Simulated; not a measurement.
**Re: stress in a strained cell**

Aim: deform Re (equal xx and yy strain of -2 %) and compute stress, forces and field gradients with LAPW, PAW and all-electron datasets made for the crystal.

Program: an electronic-structure code. Level of theory: DFT PBEsol, scalar-relativistic. These are calculated values, not measurements.

**1. The starting structure**

It takes space group Fm-3m (No. 225, cubic). Conventional cell: a = 3.950 Å, b = 3.950 Å, c = 3.950 Å, α = 90.00°, β = 90.00°, γ = 90.00°. Around Re (site symmetry m-3m) lie 12 Re at 2.79 Å.

Coordinates:

```cif
data_structure
_symmetry_space_group_name_H-M 'Fm-3m'
_symmetry_Int_Tables_number 225
_cell_length_a 3.9500
_cell_length_b 3.9500
_cell_length_c 3.9500
_cell_angle_alpha 90.000
_cell_angle_beta 90.000
_cell_angle_gamma 90.000
_cell_volume 61.63
loop_
_atom_site_label
_atom_site_type_symbol
_atom_site_symmetry_multiplicity
_atom_site_Wyckoff_symbol
_atom_site_fract_x
_atom_site_fract_y
_atom_site_fract_z
_atom_site_occupancy
Re1 Re 4 a 0.00000 0.00000 0.00000 1
```

The file gives the conventional cell by its symmetry; the runs use the cell typed in the input.

**2. After the deformation**

Space group Fm-3m before, I4/mmm after.

**3. LAPW, all electrons**

File input.yaml:

```yaml
crystal:
  lattice:
    - [0.0, 1.9355, 1.975]
    - [1.9355, 0.0, 1.975]
    - [1.9355, 1.9355, 0.0]
  atoms:
    - { symbol: Re, position: [0.0, 0.0, 0.0] }
kpoints:
  mp_grid: { grid: [14, 14, 14] }
  band_path:
    path:
      - [0.0, 0.0, 0.0]
      - [0.0, 0.5, 0.5]
      - [0.25, 0.75, 0.5]
      - [0.0, 0.5, 0.0]
      - [0.0, 0.0, 0.0]
      - [0.5, 0.5, 0.0]
      - [0.37005, 0.62995, 0.0]
      - [-0.37005, 0.37005, 0.0]
      - [0.0, 0.0, 0.0]
    npoints: 5
scf:
  occupations: { method: fermi_dirac, width: 0.05 }
hamiltonian:
  xc: pbesol
  pseudopotentials: { kind: all_electron, lapw: { basis_error: 0.00025 } }
output:
  forces: true
  stress: true
  eigenvalues: true
```

Run with:

```bash
$ dft run input.yaml --threads 1 --pin off --max-ram 3072MiB --backend cpu --events-out ev --progress --plain --runs-dir out
```

Output:

```text
LAPW: plane waves up to 9.268 Å⁻¹, error target 2.5e-4 eV per atom; small_component_spin mean_spin; Re in spheres of 1.369 Å, 45 of its electrons in bands, Dirac shells []
Engine: dft
Pseudopotentials: kind: all_electron
Pseudopotential: Re, LAPW, valence charge 45, Koelling and Harmon's equation, gaussian nucleus
Functional definition: PBEsol
  exchange = pbesol_x
  correlation = pbesol_c
Crystal: 1 atoms, lattice volume = 14.797 Å³
Basis set: ecut = 327.2592401765611 eV, 181 PW (Γ), exchange–correlation at level 2
Bands: 27, of which v1, the nominal top of the filled ones, is band 23 counted from 1 (22 counted from 0)
Symmetry: 16 space group operations
Space group: I4/mmm (ITA 139), of the structure as read, at distance tolerance 2.5e-5 Å
k-points: 244 of 2744
Non-local potential: Re, projectors of the file, none
Initial density: superposition of atomic densities (chi_scale 0.1, normalization cell)
Initial wavefunctions: plane waves of lowest kinetic energy (no species holds an atomic orbital)
Functional: x = pbesol(κ = 0.804, μ = 0.12345679012345678), c = pbesol(β = 0.046)
iter 1 solved again at ethr=1.57e-4 eV; its pass at ethr=1.00e-1 eV (dr2=7.07e-2 eV) is discarded
SCF iter   1: F=—  HF=-454022.292004 eV  |F-HF|=—  |Δ(HF+E_count)|=         —  Δρ=3.20e-2  dr2=7.10e-2  ethr=1.57e-4  ⟨swp⟩=3.0  Hψ=40869  notcnv=0
preconditioner: auto → Kerker (q_TF=auto, 3.284 Å⁻¹)  [metal: Δε(μ)=0.011 eV  Ē_g=36.607 eV  σ=0.050 eV  W_gap=0.05  n_scr=14 (ndim 8)  ℏωp=50.2 eV  f_vac=0.000  D(μ)=1.08/eV (n_scr^D=14)]
SCF iter   2: F=—  HF=-454022.094882 eV  |F-HF|=—  |Δ(HF+E_count)|=   1.97e-1  Δρ=1.45e-2  dr2=1.85e-2  ethr=1.57e-4  ⟨swp⟩=2.0  Hψ=20501  notcnv=0
SCF iter   3: F=—  HF=-454022.082448 eV  |F-HF|=—  |Δ(HF+E_count)|=   1.24e-2  Δρ=9.29e-3  dr2=8.61e-3  ethr=4.10e-5  ⟨swp⟩=2.0  Hψ=19449  notcnv=0
SCF iter   4: F=—  HF=-454022.079973 eV  |F-HF|=—  |Δ(HF+E_count)|=         —  Δρ=5.26e-3  dr2=3.20e-3  ethr=1.91e-5  ⟨swp⟩=2.0  Hψ=19400  notcnv=0
the basis was enlarged: its passes take 899.8 KiB over the memory plan, 1 of 1 planned eigensolver slots
iter 5 solved again at ethr=5.90e-7 eV; its pass at ethr=7.10e-6 eV (dr2=2.66e-4 eV) is discarded
SCF iter   5: F=—  HF=-454022.079901 eV  |F-HF|=—  |Δ(HF+E_count)|=   7.27e-5  Δρ=1.38e-3  dr2=2.65e-4  ethr=5.90e-7  ⟨swp⟩=2.0  Hψ=32918  notcnv=0
SCF iter   6: F=—  HF=-454022.079918 eV  |F-HF|=—  |Δ(HF+E_count)|=   1.74e-5  Δρ=3.35e-4  dr2=1.37e-5  ethr=5.90e-7  ⟨swp⟩=2.0  Hψ=19450  notcnv=0
SCF iter   7: F=—  HF=-454022.079917 eV  |F-HF|=—  |Δ(HF+E_count)|=   1.16e-6  Δρ=8.98e-5  dr2=1.23e-6  ethr=3.05e-8  ⟨swp⟩=2.0  Hψ=19450  notcnv=0
SCF iter   8: F=-454022.079917 eV  HF=-454022.079917 eV  |F-HF|=3.48e-8  |Δ(HF+E_count)|=   2.76e-7  Δρ=2.33e-5  dr2=6.35e-8  ethr=2.73e-9  ⟨swp⟩=2.0  Hψ=19450  notcnv=0
SCF 1 converged in 8 iterations: F = -454022.079917 eV  dr2 = 6.35e-8
NSCF: frozen V_eff on 41 k-points
SCF converged after 8 iterations
Free energy (F): -454022.079917 eV
Harris-Foulkes:  -454022.079917 eV  (|F-HF|=3.48e-8)
Internal energy: -454022.070997 eV  (E = F + TS)
E sigma→0 (E₀):  -454022.075457 eV
Entropy (-TS):   -0.008920 eV (-8.920 meV/atom)
Fermi energy:    30.709591 eV
--- Per-component energies (eV) ---
  E_band       = -4713.745396
  E_kinetic    = 510145.114422
  E_xc         = -8912.954877
  E_electrostatic = -955254.230543  (all electrons and nuclei)
  E_smearing   = -0.008920  (= −TS)
  E_closure    = 0.000000  (closes the sum)
  E_atoms      = -454009.685425  (free atoms, spherical and without spin; not in F)
  Σ components = -454022.079917   (vs F -454022.079917, Δ=0.00e0)
  Basis errors (estimates in eV, not in F): energy 5.7e-5 per atom: plane waves 4.6e-5 (2.4e-5 summed), levels above the bands 4.6e-112, relativity 7.5e-9, radial functions 1.1e-5, core shells 1.2e-8; eigenvalues (radial functions only) 1.1e-6; not estimated: angular momenta, meshes, grids; target (lapw.basis_error) 2.5e-4; muffin-tin radii Re 1.369 Å
--- Forces (eV/Å), atoms counted from 1 ---
  atom   1  Re     0.00000000     0.00000000     0.00000000
  max |Σ_I F_I| component: 7.89e-31 eV/Å
--- Stress (GPa, compression-positive) ---
       -3.238064       0.000000      -0.000000
        0.000000      -3.238064      -0.000000
       -0.000000      -0.000000      -8.296549
  P = ⅓ Tr σ = -4.9242 GPa (-49.242 kbar)
--- Band table (eV; the first three rows and the last of 244) ---
  k-point 0: bands = ["-410.2133", "-410.2133", "-410.2090", "-218.8424", "-218.8366", "-218.8239", "-218.8226", "-218.8226", "-49.3218", "-10.6020", "-10.5930", "-10.5930", "-6.4356", "-6.4356", "-6.4331", "-6.4239", "-6.4010", "-6.3977", "-6.3977", "20.5984", "28.6181", "28.9162", "28.9162", "31.7795", "32.1896", "43.7378", "48.7959"]
  k-point 1: bands = ["-410.2133", "-410.2133", "-410.2090", "-218.8424", "-218.8366", "-218.8239", "-218.8226", "-218.8226", "-49.3161", "-10.6596", "-10.6079", "-10.6003", "-6.4356", "-6.4348", "-6.4326", "-6.4229", "-6.4020", "-6.3992", "-6.3980", "20.8369", "28.5854", "28.8944", "29.0258", "31.6998", "32.0892", "44.1932", "48.2363"]
  k-point 2: bands = ["-410.2133", "-410.2133", "-410.2090", "-218.8424", "-218.8366", "-218.8239", "-218.8226", "-218.8226", "-49.3003", "-10.8347", "-10.6333", "-10.6207", "-6.4361", "-6.4328", "-6.4309", "-6.4200", "-6.4054", "-6.4032", "-6.3982", "21.5053", "28.2697", "29.0776", "29.2848", "31.5851", "31.9032", "45.2645", "46.7753"]
  k-point 243: bands = ["-410.2133", "-410.2133", "-410.2090", "-218.8424", "-218.8366", "-218.8239", "-218.8226", "-218.8226", "-49.1759", "-11.7218", "-11.0055", "-11.0055", "-6.4314", "-6.4236", "-6.4236", "-6.4213", "-6.4159", "-6.4159", "-6.3981", "23.8966", "24.8096", "33.1924", "34.5140", "35.2794", "35.2794", "42.8748", "42.8748"]
```

Wall time 41 s (1 thread of Arm Neoverse V2, shared host); peak memory 0.57 GiB.

This run gives: pressure -4.92 GPa; no gap.

**4. PAW with frozen cores**

File input.yaml:

```yaml
crystal:
  lattice:
    - [0.0, 1.9355, 1.975]
    - [1.9355, 0.0, 1.975]
    - [1.9355, 1.9355, 0.0]
  atoms:
    - { symbol: Re, position: [0.0, 0.0, 0.0] }
kpoints:
  mp_grid: { grid: [14, 14, 14] }
scf:
  occupations: { method: fermi_dirac, width: 0.05 }
hamiltonian:
  xc: pbesol
  pseudopotentials: { kind: paw }
output:
  forces: true
  stress: true
  eigenvalues: true
  efg: { contact_densities: true }
  write_density: true
  write_potential: true
  elf: true
  volumetric_format: npy
```

Run with:

```bash
$ dft run input.yaml --threads 1 --pin off --max-ram 3072MiB --backend cpu --events-out ev --progress --plain --runs-dir out
```

Output:

```text
Re: output.efg is read without spin–orbit coupling, which moves field gradients at and beside such atoms by some per cent and up to a factor of two; PAW files take it under magnetization.noncollinear and magnetization.spin_orbit
[... 1 set-up line as earlier in the session ...]
Pseudopotentials: kind: paw
Pseudopotential: Re, paw, valence charge 15, recommended cutoff 420 eV (normal)
[... 3 set-up lines as earlier in the session ...]
Crystal: 1 atoms, lattice volume = 14.797 Å³
Basis set: ecut = 420 eV, 283 PW (Γ), exchange–correlation on 40×40×40 points (8 copies of the dense FFT grid, shifted against one another)
Bands: 12, of which v1, the nominal top of the filled ones, is band 8 counted from 1 (7 counted from 0)
[... 2 set-up lines as earlier in the session ...]
k-points: 244 of 2744
Non-local potential: Re, projectors of the file, l = 0: 3, l = 1: 2, l = 2: 2, l = 3: 1
PAW form: soft (Blöchl's): semilocal exchange-correlation on the pseudo side does not see the compensation charge
PAW frozen core: Re, regenerated for the run's functional, and the local potential with it (the file was generated under x = pbe(κ = 0.804, μ = 0.2195149727645171), c = pbe(β = 0.06672455060314922))
PAW one-centre angular grid: Re, 590 points (default); XC on 64 Gauss nodes
Initial density: superposition of atomic densities (neutral atoms: chi_scale 0, normalization atom), corrected by the library's trained network
Initial wavefunctions: pseudopotential atomic-orbital guess
[... 1 set-up line as earlier in the session ...]
SCF iter   1: F=—  HF=-10737.172218 eV  |F-HF|=—  |Δ(HF+E_count)|=         —  Δρ=6.15e-3  dr2=1.36e-3  ethr=1.77e-3  ⟨swp⟩=5.2  Hψ=15847  notcnv=0
preconditioner: auto → none  [metal: Δε(μ)=0.004 eV  Ē_g=11.365 eV  σ=0.050 eV  W_gap=0.02  n_scr=0 (ndim 8)  ℏωp=25.5 eV  f_vac=0.000  D(μ)=1.11/eV (n_scr^D=14)]
SCF iter   2: F=—  HF=-10737.172589 eV  |F-HF|=—  |Δ(HF+E_count)|=   3.71e-4  Δρ=3.07e-3  dr2=3.12e-4  ethr=9.05e-6  ⟨swp⟩=1.6  Hψ=5326  notcnv=0
SCF iter   3: F=—  HF=-10737.172728 eV  |F-HF|=—  |Δ(HF+E_count)|=   1.40e-4  Δρ=1.77e-4  dr2=1.49e-6  ethr=2.08e-6  ⟨swp⟩=1.0  Hψ=2877  notcnv=0
SCF iter   4: F=—  HF=-10737.172728 eV  |F-HF|=—  |Δ(HF+E_count)|=   6.02e-7  Δρ=3.93e-5  dr2=7.38e-8  ethr=9.92e-9  ⟨swp⟩=2.9  Hψ=4868  notcnv=0
iter 5 did not close the SCF: its close was put off for the readings that it lacked (scf_convergence_deferred on its scf_iter line)
SCF iter   5: F=-10737.172728 eV  HF=-10737.172728 eV  |F-HF|=1.18e-10  |Δ(HF+E_count)|=   1.05e-8  Δρ=2.36e-6  dr2=3.73e-10  ethr=4.92e-10  ⟨swp⟩=2.0  Hψ=3948  notcnv=0
SCF iter   6: F=-10737.172728 eV  HF=-10737.172728 eV  |F-HF|=7.28e-12  |Δ(HF+E_count)|=  9.46e-11  Δρ=7.16e-7  dr2=2.19e-11  ethr=2.49e-12  ⟨swp⟩=4.6  Hψ=12738  notcnv=0
SCF 1 converged in 6 iterations: F = -10737.172728 eV  dr2 = 2.19e-11
SCF converged after 6 iterations
Free energy (F): -10737.172728 eV
Harris-Foulkes:  -10737.172728 eV  (|F-HF|=7.28e-12)
Internal energy: -10737.163812 eV  (E = F + TS)
E sigma→0 (E₀):  -10737.168270 eV
Entropy (-TS):   -0.008916 eV (-8.916 meV/atom)
Fermi energy:    23.923450 eV
--- Per-component energies (eV) ---
  E_band       = -76.044482
  E_kinetic    = 541.155709
  E_local      = -764.374980  (includes V_loc(G=0)·N_el)
  E_nonlocal   = 50.821146
  E_hartree    = 272.954481
  E_xc         = -401.244153
  E_vxc        = -304.038223  (∫ρ·V_xc dr)
  E_paw        = -8530.898702  (= ΣΔE_a)
  E_vpaw       = -145.517068  (= ΣTr[D̂ρ^β])
  E_aug_tail   = -0.000078  (compensation charges beyond the density's cutoff)
  E_ewald      = -1905.810497
  E_core_change = 0.233262  (= ΣΔE_core)
  E_smearing   = -0.008916  (= −TS)
  E_closure    = 0.000000  (closes the sum)
  Σ components = -10737.172728   (vs F -10737.172728, Δ=0.00e0)
--- Forces (eV/Å), atoms counted from 1 ---
  atom   1  Re     0.00000000    -0.00000000     0.00000000
  max |Σ_I F_I| component: 1.97e-31 eV/Å
--- Stress (GPa, compression-positive) ---
       -3.337852       0.000000      -0.000000
        0.000000      -3.337852      -0.000000
       -0.000000      -0.000000      -8.398807
  P = ⅓ Tr σ = -5.0248 GPa (-50.248 kbar)
--- PAW observables at the nuclei: V_zz in 10²¹ V/m², potentials from the cell's mean, atoms counted from 1 ---
  atom   1  Re V_zz =    -2.045876   η = 0.0000   by run symmetry: allowed
            electrostatic potential = -15143.939623 V   contact ρ = 9531518.148460 e/Å³
--- Band table (eV; the first three rows and the last of 244) ---
  k-point 0: bands = ["-56.0974", "-17.3816", "-17.3724", "-17.3724", "13.8146", "21.8319", "22.1300", "22.1300", "24.9934", "25.4036", "36.9534", "42.0119"]
  k-point 1: bands = ["-56.0917", "-17.4392", "-17.3875", "-17.3798", "14.0531", "21.7990", "22.1082", "22.2396", "24.9137", "25.3031", "37.4088", "41.4526"]
  k-point 2: bands = ["-56.0759", "-17.6146", "-17.4131", "-17.4002", "14.7216", "21.4832", "22.2913", "22.4985", "24.7990", "25.1171", "38.4802", "39.9915"]
  k-point 243: bands = ["-55.9515", "-18.5016", "-17.7831", "-17.7831", "17.1098", "18.0223", "26.4070", "27.7279", "28.4934", "28.4934", "36.0900", "36.0900"]
```

It took 3.9 s on 1 thread of Arm Neoverse V2, shared host; peak memory 0.37 GiB.

Result: pressure -5.02 GPa; no gap; Vzz Re -2.05 (η = 0.00) (10²¹ V/m²).

The fields are shown in the conventional cell of this run's space group, carried over from its grid by interpolation.

Density in a lattice plane of the grid's cell (edges 2.74 and 3.95 Å, at 0.000 of the third edge), which holds Re.

Values in e/Å³, 12 rows by 8 columns:
```
6.57 5.43 2.23 0.62 0.41 0.62 2.23 5.43
3.30 2.36 0.99 0.45 0.36 0.45 0.99 2.36
0.70 0.59 0.44 0.36 0.34 0.36 0.44 0.59
0.32 0.32 0.34 0.35 0.36 0.35 0.34 0.32
0.23 0.25 0.30 0.37 0.41 0.37 0.30 0.25
0.21 0.23 0.30 0.39 0.44 0.39 0.30 0.23
0.23 0.25 0.30 0.37 0.41 0.37 0.30 0.25
0.32 0.32 0.34 0.35 0.36 0.35 0.34 0.32
0.70 0.59 0.44 0.36 0.34 0.36 0.44 0.59
3.30 2.36 0.99 0.45 0.36 0.45 0.99 2.36
6.57 5.43 2.23 0.62 0.41 0.62 2.23 5.43
6.39 6.58 3.08 0.74 0.44 0.74 3.08 6.58
```
Columns run along the first of these edges and rows up along the second, over one cell in 8 and 12 even steps from the bottom left corner. Atoms in the plane (fractional): Re at (0.00, 0.00).

ELF in the same plane.

Ten even steps from ' ' (0.20) to '@' (0.73):
```
==**@@@@##--..::--::..--##@@@@**
@@@@@@%%++::..::--::..::++%%@@@@
@@@@%%++--....------....--++%%@@
++==--......::--==--::......--==
        ..::--======--::..      
    ..::----==========----::..  
....::----======--======----::..
....::::------------------::::..
....::::::--------------::::::..
......::::--------------::::....
....::::::--------------::::::..
....::::------------------::::..
....::----======--======----::..
    ..::----==========----::..  
        ..::--======--::..      
++==--......::--==--::......--==
@@@@%%++--....------....--++%%@@
@@@@@@%%++::..::--::..::++%%@@@@
==**@@@@##--..::--::..--##@@@@**
  --%%@@##==..::--::..==##@@%%--
```
Columns run along the first of these edges and rows up along the second, over one cell in 16 and 20 even steps from the bottom left corner. Atoms in the plane (fractional): Re at (0.00, 0.00).

Both are smooth fields of the valence electrons: close to the nuclei they are not physical.

(Continued in part 2 of 2.)
